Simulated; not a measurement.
**AlGaH (quartet): one geometry, many settings at scale of all distances = 0.876**

Aim: run AlGaH (quartet) at one geometry under a spread of methods and options, and see what each costs and gives.

The runs use an electronic-structure code, Gaussian basis; the settings change from run to run.

12 further runs of the same task are left out: 9 that didn't finish, 3 set aside as unsound or not needed.

**1. The geometry**

The geometry derives from a PBE0/def2-TZVP stationary point (not a proven minimum). All distances are scaled together. No spin-orbit coupling is included. The filled d shell of Ga may be among the frozen orbitals whatever the setting's name suggests; the logs give the count.

3 atoms, charge 0, spin multiplicity 4.

Atoms are counted from 1 here; the program's logs count them from 0.

Bond lengths: Al1–Ga2 2.022 Å, Ga2–H3 1.365 Å. Angles: Al1–Ga2–H3 180.0°.

**2. CASSCF(7,6)/def2-SVP**

in.yaml

```yaml
crystal:
  periodic: [false, false, false]
  atoms:
    - {symbol: Al, position_ang: [0.000000, 0.000000, 1.803246]}
    - {symbol: Ga, position_ang: [0.000000, 0.000000, -0.218912]}
    - {symbol: H, position_ang: [0.000000, 0.000000, -1.584334]}
basis:
  gaussian: {orbitals: def2-SVP, fitting: {mean_field: def2-universal-jkfit}}
magnetization: {spin_polarized: false, initial_magnetization: 3}
correlation: {active_space: {window: {electrons: 7, orbitals: 6}}}
scf: {lower_state_search: full}
```

Launch:

```sh
$ dft run in.yaml --threads 1 --pin off --events-out ev --progress --plain --max-ram 2393MiB
```

Output:

```text
Functional definition: HF
  name "HF"
  cite "Fock, Z. Phys. 61, 126 (1930) doi:10.1007/BF01340294"
  parent pbe
  exchange = exact_x
  correlation = 0
412 factors; integrals over basis functions are off by at most 2.4e-1 eV
mean field evaluation 1: about -58920.1023 eV, gradient 8.2e0 eV
mean field evaluation 2: about -58920.8399 eV, gradient 3.8e0 eV
mean field evaluation 4: about -58921.0007 eV, gradient 6.1e-1 eV
mean field evaluation 8: about -58921.0187 eV, gradient 2.7e-6 eV
mean field evaluation 16: about -58838.5214 eV, gradient 3.7e2 eV
mean field evaluation 32: about -58892.7769 eV, gradient 9.5e1 eV
mean field evaluation 64: about -58921.0187 eV, gradient 1.4e-6 eV
mean field -58921.01867866 eV, -2165.3074983399 hartree, gradient 2.7e-6 eV, S^2 3.750000; 5 other end points of the search recorded, 0 dependent functions left out
reference -58921.01867866 eV, -2165.3074983399 hartree; 24, 21 occupied and 31, 34 virtual orbitals, 412 factors
state -58921.36813021 eV, -2165.3203404473 hartree
Total energy: -58921.36813021 eV, -2165.3203404473 hartree
```

Run time: 2.6 s. Hardware: 1 thread of Arm Neoverse V2, shared host.

From the report: 90 determinants; active occupations 2.00, 1.98, 1.00, 1.00, 1.00, 0.02.

**3. CASCI(5,7)/6-31G**

in.yaml

```yaml
crystal:
  periodic: [false, false, false]
  atoms:
    - {symbol: Al, position_ang: [0.000000, 0.000000, 1.803246]}
    - {symbol: Ga, position_ang: [0.000000, 0.000000, -0.218912]}
    - {symbol: H, position_ang: [0.000000, 0.000000, -1.584334]}
basis:
  gaussian: {orbitals: 6-31G}
magnetization: {spin_polarized: false, initial_magnetization: 3}
correlation: {active_space: {window: {electrons: 5, orbitals: 7}, fixed_orbitals: true}}
accuracy: high
```

The command is unchanged.

Output:

```text
Functional definition: HF
  name "HF"
  cite "Fock, Z. Phys. 61, 126 (1930) doi:10.1007/BF01340294"
  parent pbe
  exchange = exact_x
  correlation = 0
750 factors; integrals over basis functions are off by at most 4.5e-9 eV
mean field evaluation 1: about -58919.1825 eV, gradient 8.1e0 eV
mean field evaluation 2: about -58919.2574 eV, gradient 8.2e0 eV
mean field evaluation 4: about -58920.1816 eV, gradient 2.0e0 eV
mean field evaluation 8: about -58920.2591 eV, gradient 3.0e-1 eV
mean field evaluation 16: about -58920.2624 eV, gradient 2.6e-8 eV
mean field -58920.26241955 eV, -2165.2797063301 hartree, gradient 4.9e-8 eV, S^2 3.750000; 0 other end points of the search recorded, 0 dependent functions left out
reference -58920.26241955 eV, -2165.2797063301 hartree; 24, 21 occupied and 20, 23 virtual orbitals, 750 factors
state -58920.45038060 eV, -2165.2866137712 hartree
Total energy: -58920.45038060 eV, -2165.2866137712 hartree
```

It took 0.69 s on 1 thread of Arm Neoverse V2, shared host.

From the report: 68 determinants; active occupations 1.99, 1.00, 0.99, 0.99, 0.01, 0.01, 0.00.

**4. CCSDT(Q) on UHF/6-31G***

in.yaml

```yaml
crystal:
  periodic: [false, false, false]
  atoms:
    - {symbol: Al, position_ang: [0.000000, 0.000000, 1.803246]}
    - {symbol: Ga, position_ang: [0.000000, 0.000000, -0.218912]}
    - {symbol: H, position_ang: [0.000000, 0.000000, -1.584334]}
basis:
  gaussian: {orbitals: "6-31G*"}
magnetization: {spin_polarized: true, initial_magnetization: 3}
correlation: {method: ccsdt_q, electrons: outside_noble_gas}
```

The command is unchanged.

Output:

```text
Functional definition: HF
  name "HF"
  cite "Fock, Z. Phys. 61, 126 (1930) doi:10.1007/BF01340294"
  parent pbe
  exchange = exact_x
  correlation = 0
878 factors; integrals over basis functions are off by at most 2.2e-7 eV
mean field evaluation 1: about -58920.9498 eV, gradient 6.7e0 eV
mean field evaluation 2: about -58920.9856 eV, gradient 6.7e0 eV
mean field evaluation 4: about -58921.8482 eV, gradient 1.7e0 eV
mean field evaluation 8: about -58921.9306 eV, gradient 2.0e-1 eV
mean field evaluation 16: about -58920.9498 eV, gradient 6.7e0 eV
mean field evaluation 32: about -58919.0331 eV, gradient 3.6e-2 eV
mean field evaluation 64: about -58919.0332 eV, gradient 2.2e-3 eV
mean field -58921.93295827 eV, -2165.3410974959 hartree, gradient 1.8e-6 eV, S^2 3.756151; 1 other end points of the search recorded, 0 dependent functions left out
determinant -58921.93295827 eV, -2165.3410974959 hartree, with singles and doubles -58924.46562896 eV, -2165.4341714268 hartree
determinant -58919.03317830 eV, -2165.2345325475 hartree, with singles and doubles -58921.30663054 eV, -2165.3180803764 hartree
19 core orbitals not correlated: weight in the atoms' cores, before any rotation towards them, 0.994 or more for the frozen orbitals, at most 0.004 for the correlated occupied ones
reference -58921.93295827 eV, -2165.3410974959 hartree; 5, 2 occupied and 32, 35 virtual orbitals, 878 factors
second order -1.96325521 eV of doubles, -0.00000000 eV of singles
cycle   1  -2.36061002 eV  change   -4.0e-1 eV  update   7.0e-2
cycle   2  -2.63569458 eV  change   -2.8e-1 eV  update   3.6e-2
cycle   3  -2.66406005 eV  change   -2.8e-2 eV  update   1.6e-2
cycle   4  -2.67272292 eV  change   -8.7e-3 eV  update   8.9e-3
cycle   5  -2.67732098 eV  change   -4.6e-3 eV  update   3.8e-3
cycle   6  -2.67651139 eV  change    8.1e-4 eV  update   1.6e-3
cycle   7  -2.67666225 eV  change   -1.5e-4 eV  update   4.9e-4
cycle   8  -2.67703791 eV  change   -3.8e-4 eV  update   2.0e-4
cycle   9  -2.67701262 eV  change    2.5e-5 eV  update   7.5e-5
cycle  10  -2.67693976 eV  change    7.3e-5 eV  update   3.3e-5
cycle  11  -2.67694924 eV  change   -9.5e-6 eV  update   1.4e-5
cycle  12  -2.67696372 eV  change   -1.4e-5 eV  update   7.3e-6
cycle  13  -2.67697266 eV  change   -8.9e-6 eV  update   2.8e-6
cycle  14  -2.67697283 eV  change   -1.7e-7 eV  update   1.0e-6
cycle  15  -2.67697154 eV  change    1.3e-6 eV  update   4.4e-7
cycle  16  -2.67697130 eV  change    2.3e-7 eV  update   1.8e-7
perturbative correction -0.00456516 eV, -0.0001677664 hartree
Total energy: -58924.61449473 eV, -2165.4396421433 hartree
```

It took 8 s on 1 thread of Arm Neoverse V2, shared host.

From the report: ⟨S²⟩ of the determinant 3.756 (pure quartet: 3.75); correlation -2.6815 eV; T1 0.029; largest double amplitude 0.07.

**5. BCCD on UHF/cc-pVDZ**

Edit in.yaml of step 4 so:

```diff
@@ -7,4 +7,4 @@
 basis:
-  gaussian: {orbitals: "6-31G*"}
+  gaussian: {orbitals: cc-pVDZ}
 magnetization: {spin_polarized: true, initial_magnetization: 3}
-correlation: {method: ccsdt_q, electrons: outside_noble_gas}
+correlation: {method: bccd, electrons: outside_noble_gas}
```

The command is unchanged.

Output:

```text
Functional definition: HF
  name "HF"
  cite "Fock, Z. Phys. 61, 126 (1930) doi:10.1007/BF01340294"
  parent pbe
  exchange = exact_x
  correlation = 0
548 factors; integrals over basis functions are off by at most 1.0e-3 eV
mean field evaluation 1: about -58928.1747 eV, gradient 6.4e0 eV
mean field evaluation 2: about -58928.1810 eV, gradient 6.4e0 eV
mean field evaluation 4: about -58929.0661 eV, gradient 1.1e0 eV
mean field evaluation 8: about -58929.1324 eV, gradient 1.4e-1 eV
mean field evaluation 16: about -58929.1004 eV, gradient 6.7e-1 eV
mean field evaluation 32: about -58926.1529 eV, gradient 1.4e0 eV
mean field -58929.13362509 eV, -2165.6057171206 hartree, gradient 2.9e-6 eV, S^2 3.755913; 1 other end points of the search recorded, 0 dependent functions left out
determinant -58929.13362509 eV, -2165.6057171206 hartree, with singles and doubles -58931.90926918 eV, -2165.7077201594 hartree
determinant -58926.22515706 eV, -2165.4988328918 hartree, with singles and doubles -58928.72537663 eV, -2165.5907142664 hartree
19 core orbitals not correlated: weight in the atoms' cores, before any rotation towards them, 0.995 or more for the frozen orbitals, at most 0.004 for the correlated occupied ones
reference -58929.13362509 eV, -2165.6057171206 hartree; 5, 2 occupied and 26, 29 virtual orbitals, 548 factors
second order -2.14387757 eV of doubles, -0.00000000 eV of singles
cycle   1  -2.77379362 eV  change    1.9e-3 eV  update   6.0e-3
cycle   2  -2.77192899 eV  change    1.9e-3 eV  update   2.0e-3
cycle   3  -2.77159604 eV  change    3.3e-4 eV  update   1.2e-3
cycle   4  -2.77205859 eV  change   -4.6e-4 eV  update   6.0e-4
cycle   5  -2.77218187 eV  change   -1.2e-4 eV  update   1.8e-4
cycle   6  -2.77217627 eV  change    5.6e-6 eV  update   4.6e-5
cycle   7  -2.77217955 eV  change   -3.3e-6 eV  update   1.4e-5
cycle   8  -2.77218013 eV  change   -5.8e-7 eV  update   4.8e-6
Total energy: -58931.90580521 eV, -2165.7075928612 hartree
```

Wall time 1.4 s (1 thread of Arm Neoverse V2, shared host).

From the report: ⟨S²⟩ of the determinant 3.756 (pure quartet: 3.75); correlation -2.7722 eV; largest double amplitude 0.06.

**6. BCCD on ROHF/def2-mTZVP**

in.yaml

```yaml
crystal:
  periodic: [false, false, false]
  atoms:
    - {symbol: Al, position_ang: [0.000000, 0.000000, 1.803246]}
    - {symbol: Ga, position_ang: [0.000000, 0.000000, -0.218912]}
    - {symbol: H, position_ang: [0.000000, 0.000000, -1.584334]}
basis:
  gaussian: {orbitals: def2-mTZVP}
magnetization: {spin_polarized: false, initial_magnetization: 3}
correlation: {method: bccd, electrons: outside_noble_gas, diis_vectors: 1}
```

Same command.

Output:

```text
Functional definition: HF
  name "HF"
  cite "Fock, Z. Phys. 61, 126 (1930) doi:10.1007/BF01340294"
  parent pbe
  exchange = exact_x
  correlation = 0
558 factors; integrals over basis functions are off by at most 1.0e-3 eV
mean field evaluation 1: about -58928.8766 eV, gradient 8.7e0 eV
mean field evaluation 2: about -58928.9015 eV, gradient 8.7e0 eV
mean field evaluation 4: about -58929.7954 eV, gradient 2.3e0 eV
mean field evaluation 8: about -58929.8668 eV, gradient 3.7e-1 eV
mean field evaluation 16: about -58929.8729 eV, gradient 2.1e-6 eV
mean field evaluation 32: about -58926.8939 eV, gradient 6.3e-2 eV
mean field evaluation 64: about -58926.8939 eV, gradient 4.0e-4 eV
mean field -58929.87288106 eV, -2165.6328842765 hartree, gradient 2.1e-6 eV, S^2 3.750000; 1 other end points of the search recorded, 0 dependent functions left out
determinant -58929.87288106 eV, -2165.6328842765 hartree, with singles and doubles -58932.45632008 eV, -2165.7278239094 hartree
determinant -58926.89392040 eV, -2165.5234094916 hartree, with singles and doubles -58929.28649530 eV, -2165.6113349971 hartree
19 core orbitals not correlated: weight in the atoms' cores, before any rotation towards them, 0.994 or more for the frozen orbitals, at most 0.004 for the correlated occupied ones
reference -58929.87288106 eV, -2165.6328842765 hartree; 5, 2 occupied and 37, 40 virtual orbitals, 558 factors
second order -2.00827734 eV of doubles, -0.02158061 eV of singles
cycle   1  -2.57633803 eV  change   -1.3e-1 eV  update   2.0e-2
cycle   2  -2.58433522 eV  change   -8.0e-3 eV  update   7.5e-3
cycle   3  -2.58751515 eV  change   -3.2e-3 eV  update   3.8e-3
cycle   4  -2.58869840 eV  change   -1.2e-3 eV  update   2.1e-3
cycle   5  -2.58872593 eV  change   -2.8e-5 eV  update   9.0e-4
cycle   6  -2.58860838 eV  change    1.2e-4 eV  update   3.0e-4
cycle   7  -2.58854139 eV  change    6.7e-5 eV  update   1.2e-4
cycle   8  -2.58851841 eV  change    2.3e-5 eV  update   6.5e-5
cycle   9  -2.58850404 eV  change    1.4e-5 eV  update   4.3e-5
cycle  10  -2.58849532 eV  change    8.7e-6 eV  update   2.7e-5
cycle  11  -2.58849249 eV  change    2.8e-6 eV  update   1.5e-5
cycle  12  -2.58849181 eV  change    6.8e-7 eV  update   6.7e-6
Total energy: -58932.46137287 eV, -2165.7280095959 hartree
```

Run time: 1.9 s. Hardware: 1 thread of Arm Neoverse V2, shared host.

From the report: correlation -2.5885 eV; largest double amplitude 0.06.

**7. MP2 on ROHF/6-31G**

Edit in.yaml of step 6 so:

```diff
@@ -7,4 +7,4 @@
 basis:
-  gaussian: {orbitals: def2-mTZVP}
+  gaussian: {orbitals: 6-31G, fitting: {mean_field: def2-universal-jkfit}}
 magnetization: {spin_polarized: false, initial_magnetization: 3}
-correlation: {method: bccd, electrons: outside_noble_gas, diis_vectors: 1}
+correlation: {method: mp2, electrons: outside_noble_gas}
```

Launched as before.

Output:

```text
Functional definition: HF
  name "HF"
  cite "Fock, Z. Phys. 61, 126 (1930) doi:10.1007/BF01340294"
  parent pbe
  exchange = exact_x
  correlation = 0
412 factors; integrals over basis functions are off by at most 4.0e-2 eV
mean field evaluation 1: about -58919.2692 eV, gradient 8.1e0 eV
mean field evaluation 2: about -58920.0502 eV, gradient 4.0e0 eV
mean field evaluation 4: about -58920.2414 eV, gradient 6.3e-1 eV
mean field evaluation 8: about -58920.2578 eV, gradient 1.9e-6 eV
mean field -58920.25781641 eV, -2165.2795371680 hartree, gradient 1.9e-6 eV, S^2 3.750000; 0 other end points of the search recorded, 0 dependent functions left out
mean field evaluation 16: about -58920.2937 eV, gradient 1.6e-4 eV
19 core orbitals not correlated: weight in the atoms' cores, before any rotation towards them, 0.987 or more for the frozen orbitals, at most 0.007 for the correlated occupied ones
reference -58920.25781641 eV, -2165.2795371680 hartree; 5, 2 occupied and 20, 23 virtual orbitals, 412 factors
second order -1.17826336 eV of doubles, -0.02001792 eV of singles
Total energy: -58921.45609769 eV, -2165.3235731928 hartree
```

Wall time 0.42 s (1 thread of Arm Neoverse V2, shared host).

**8. CCSD(T) on ROHF/STO-3G**

in.yaml

```yaml
crystal:
  periodic: [false, false, false]
  atoms:
    - {symbol: Al, position_ang: [0.000000, 0.000000, 1.803246]}
    - {symbol: Ga, position_ang: [0.000000, 0.000000, -0.218912]}
    - {symbol: H, position_ang: [0.000000, 0.000000, -1.584334]}
basis:
  gaussian: {orbitals: STO-3G, fitting: {mean_field: def2-universal-jkfit}}
magnetization: {spin_polarized: false, initial_magnetization: 3}
correlation: {method: ccsd_t, electrons: valence}
output: {forces: true}
```

Launched as before.

Output:

```text
Functional definition: HF
  name "HF"
  cite "Fock, Z. Phys. 61, 126 (1930) doi:10.1007/BF01340294"
  parent pbe
  exchange = exact_x
  correlation = 0
412 factors; integrals over basis functions are off by at most 1.6e-2 eV
mean field evaluation 1: about -58241.6095 eV, gradient 1.2e1 eV
mean field evaluation 2: about -58242.2194 eV, gradient 1.2e1 eV
mean field evaluation 4: about -58242.9486 eV, gradient 5.8e-1 eV
mean field evaluation 8: about -58242.9552 eV, gradient 7.7e-2 eV
mean field evaluation 16: about -58242.9595 eV, gradient 1.1e-6 eV
mean field evaluation 32: about -58238.9953 eV, gradient 3.8e1 eV
mean field evaluation 64: about -58245.2851 eV, gradient 1.4e-6 eV
mean field evaluation 96: about -58245.2516 eV, gradient 1.4e0 eV
mean field evaluation 128: about -58244.2362 eV, gradient 4.1e0 eV
mean field evaluation 160: about -58245.0662 eV, gradient 1.2e-1 eV
mean field evaluation 192: about -58244.8829 eV, gradient 4.1e-3 eV
mean field evaluation 224: about -58239.0478 eV, gradient 2.5e0 eV
mean field evaluation 256: about -58245.4183 eV, gradient 3.1e-3 eV
mean field evaluation 288: about -58245.1383 eV, gradient 1.5e0 eV
mean field evaluation 320: about -58245.2851 eV, gradient 9.7e-4 eV
mean field evaluation 352: about -58245.0153 eV, gradient 2.5e0 eV
mean field evaluation 384: about -58245.2754 eV, gradient 1.5e-6 eV
mean field evaluation 416: about -58242.9591 eV, gradient 5.7e-2 eV
mean field evaluation 448: about -58244.8829 eV, gradient 2.1e-3 eV
mean field evaluation 480: about -58245.2754 eV, gradient 3.4e-3 eV
mean field evaluation 512: about -58245.0288 eV, gradient 1.6e0 eV
mean field evaluation 544: about -58244.8796 eV, gradient 4.1e-1 eV
mean field evaluation 576: about -58239.0568 eV, gradient 1.3e-1 eV
mean field evaluation 608: about -58238.4326 eV, gradient 4.8e0 eV
mean field evaluation 640: about -58245.2754 eV, gradient 2.8e-3 eV
mean field evaluation 672: about -58245.2810 eV, gradient 2.2e-1 eV
mean field evaluation 704: about -58245.2851 eV, gradient 6.1e-4 eV
mean field evaluation 736: about -58245.2724 eV, gradient 4.1e-1 eV
mean field evaluation 768: about -58245.2109 eV, gradient 5.1e-1 eV
mean field evaluation 800: about -58245.0664 eV, gradient 5.9e-7 eV
mean field -58245.41830122 eV, -2140.4796424074 hartree, gradient 9.7e-7 eV, S^2 3.750000; 25 other end points of the search recorded, 0 dependent functions left out
mean field evaluation 832: about -58245.5748 eV, gradient 5.2e-2 eV
mean field evaluation 864: about -58245.3341 eV, gradient 2.2e-1 eV
mean field evaluation 896: about -58245.0337 eV, gradient 3.8e-1 eV
mean field evaluation 928: about -58245.5753 eV, gradient 2.1e-1 eV
determinant -58245.41830122 eV, -2140.4796424074 hartree, with singles and doubles -58247.08329263 eV, -2140.5408297131 hartree
determinant -58245.28513536 eV, -2140.4747486522 hartree, with singles and doubles -58246.91844864 eV, -2140.5347718083 hartree
determinant -58245.27539507 eV, -2140.4743907033 hartree, with singles and doubles -58246.91267056 eV, -2140.5345594675 hartree
determinant -58245.15729850 eV, -2140.4700507341 hartree, with singles and doubles -58246.81322479 eV, -2140.5309049029 hartree
determinant -58245.06640605 eV, -2140.4667104982 hartree, with singles and doubles -58246.70842884 eV, -2140.5270537230 hartree
determinant -58244.88285778 eV, -2140.4599652237 hartree, with singles and doubles -58246.52919138 eV, -2140.5204668677 hartree
determinant -58244.38280613 eV, -2140.4415886647 hartree, with singles and doubles -58246.07069957 eV, -2140.5036176046 hartree
determinant -58242.95947222 eV, -2140.3892821083 hartree, with singles and doubles -58246.16569778 eV, -2140.5071087244 hartree
determinant -58245.41830122 eV, -2140.4796424074 hartree, with singles and doubles -58247.08498267 eV, -2140.5408918208 hartree
determinant -58245.28513536 eV, -2140.4747486522 hartree, with singles and doubles -58246.92232371 eV, -2140.5349142145 hartree
determinant -58245.27539507 eV, -2140.4743907033 hartree, with singles and doubles -58246.91987019 eV, -2140.5348240492 hartree
determinant -58245.15729850 eV, -2140.4700507341 hartree, with singles and doubles -58246.81463678 eV, -2140.5309567925 hartree
determinant -58245.06640605 eV, -2140.4667104982 hartree, with singles and doubles -58246.75093371 eV, -2140.5286157480 hartree
14 core orbitals not correlated: weight in the atoms' cores, before any rotation towards them, 0.999 or more for the frozen orbitals, at most 0.001 for the correlated occupied ones
reference -58245.41830122 eV, -2140.4796424074 hartree; 10, 7 occupied and 4, 7 virtual orbitals, 412 factors
second order -0.96538611 eV of doubles, -0.08406618 eV of singles
cycle   1  -1.66668436 eV  change   -2.9e-6 eV  update   6.0e-6
cycle   2  -1.66668677 eV  change   -2.4e-6 eV  update   4.9e-6
cycle   3  -1.66668750 eV  change   -7.4e-7 eV  update   3.3e-6
cycle   4  -1.66668430 eV  change    3.2e-6 eV  update   1.4e-6
cycle   5  -1.66668417 eV  change    1.3e-7 eV  update   9.3e-7
cycle   6  -1.66668501 eV  change   -8.4e-7 eV  update   6.5e-7
cycle   7  -1.66668485 eV  change    1.7e-7 eV  update   3.6e-7
cycle   8  -1.66668467 eV  change    1.7e-7 eV  update   2.5e-7
cycle   9  -1.66668470 eV  change   -2.3e-8 eV  update   1.9e-7
cycle  10  -1.66668466 eV  change    4.0e-8 eV  update   1.6e-7
cycle  11  -1.66668458 eV  change    7.5e-8 eV  update   1.2e-7
perturbative correction -0.01447488 eV, -0.0005319421 hartree
the calculation of the forces begins
Total energy: -58247.09946068 eV, -2140.5414238781 hartree
Atom 0 at     0.000000     0.000000     1.803246 Å, force     0.000000    -0.000000     9.899641 eV/Å
Atom 1 at     0.000000     0.000000    -0.218912 Å, force    -0.000000     0.000000    -5.959722 eV/Å
Atom 2 at     0.000000     0.000000    -1.584334 Å, force     0.000000     0.000000    -3.939919 eV/Å
Dipole moment:     0.000000     0.000000     0.478547 e Å
```

It took 8 s on 1 thread of Arm Neoverse V2, shared host.

From the report: correlation -1.6812 eV; T1 0.016; largest double amplitude 0.10.

[end of part 1 of 2]
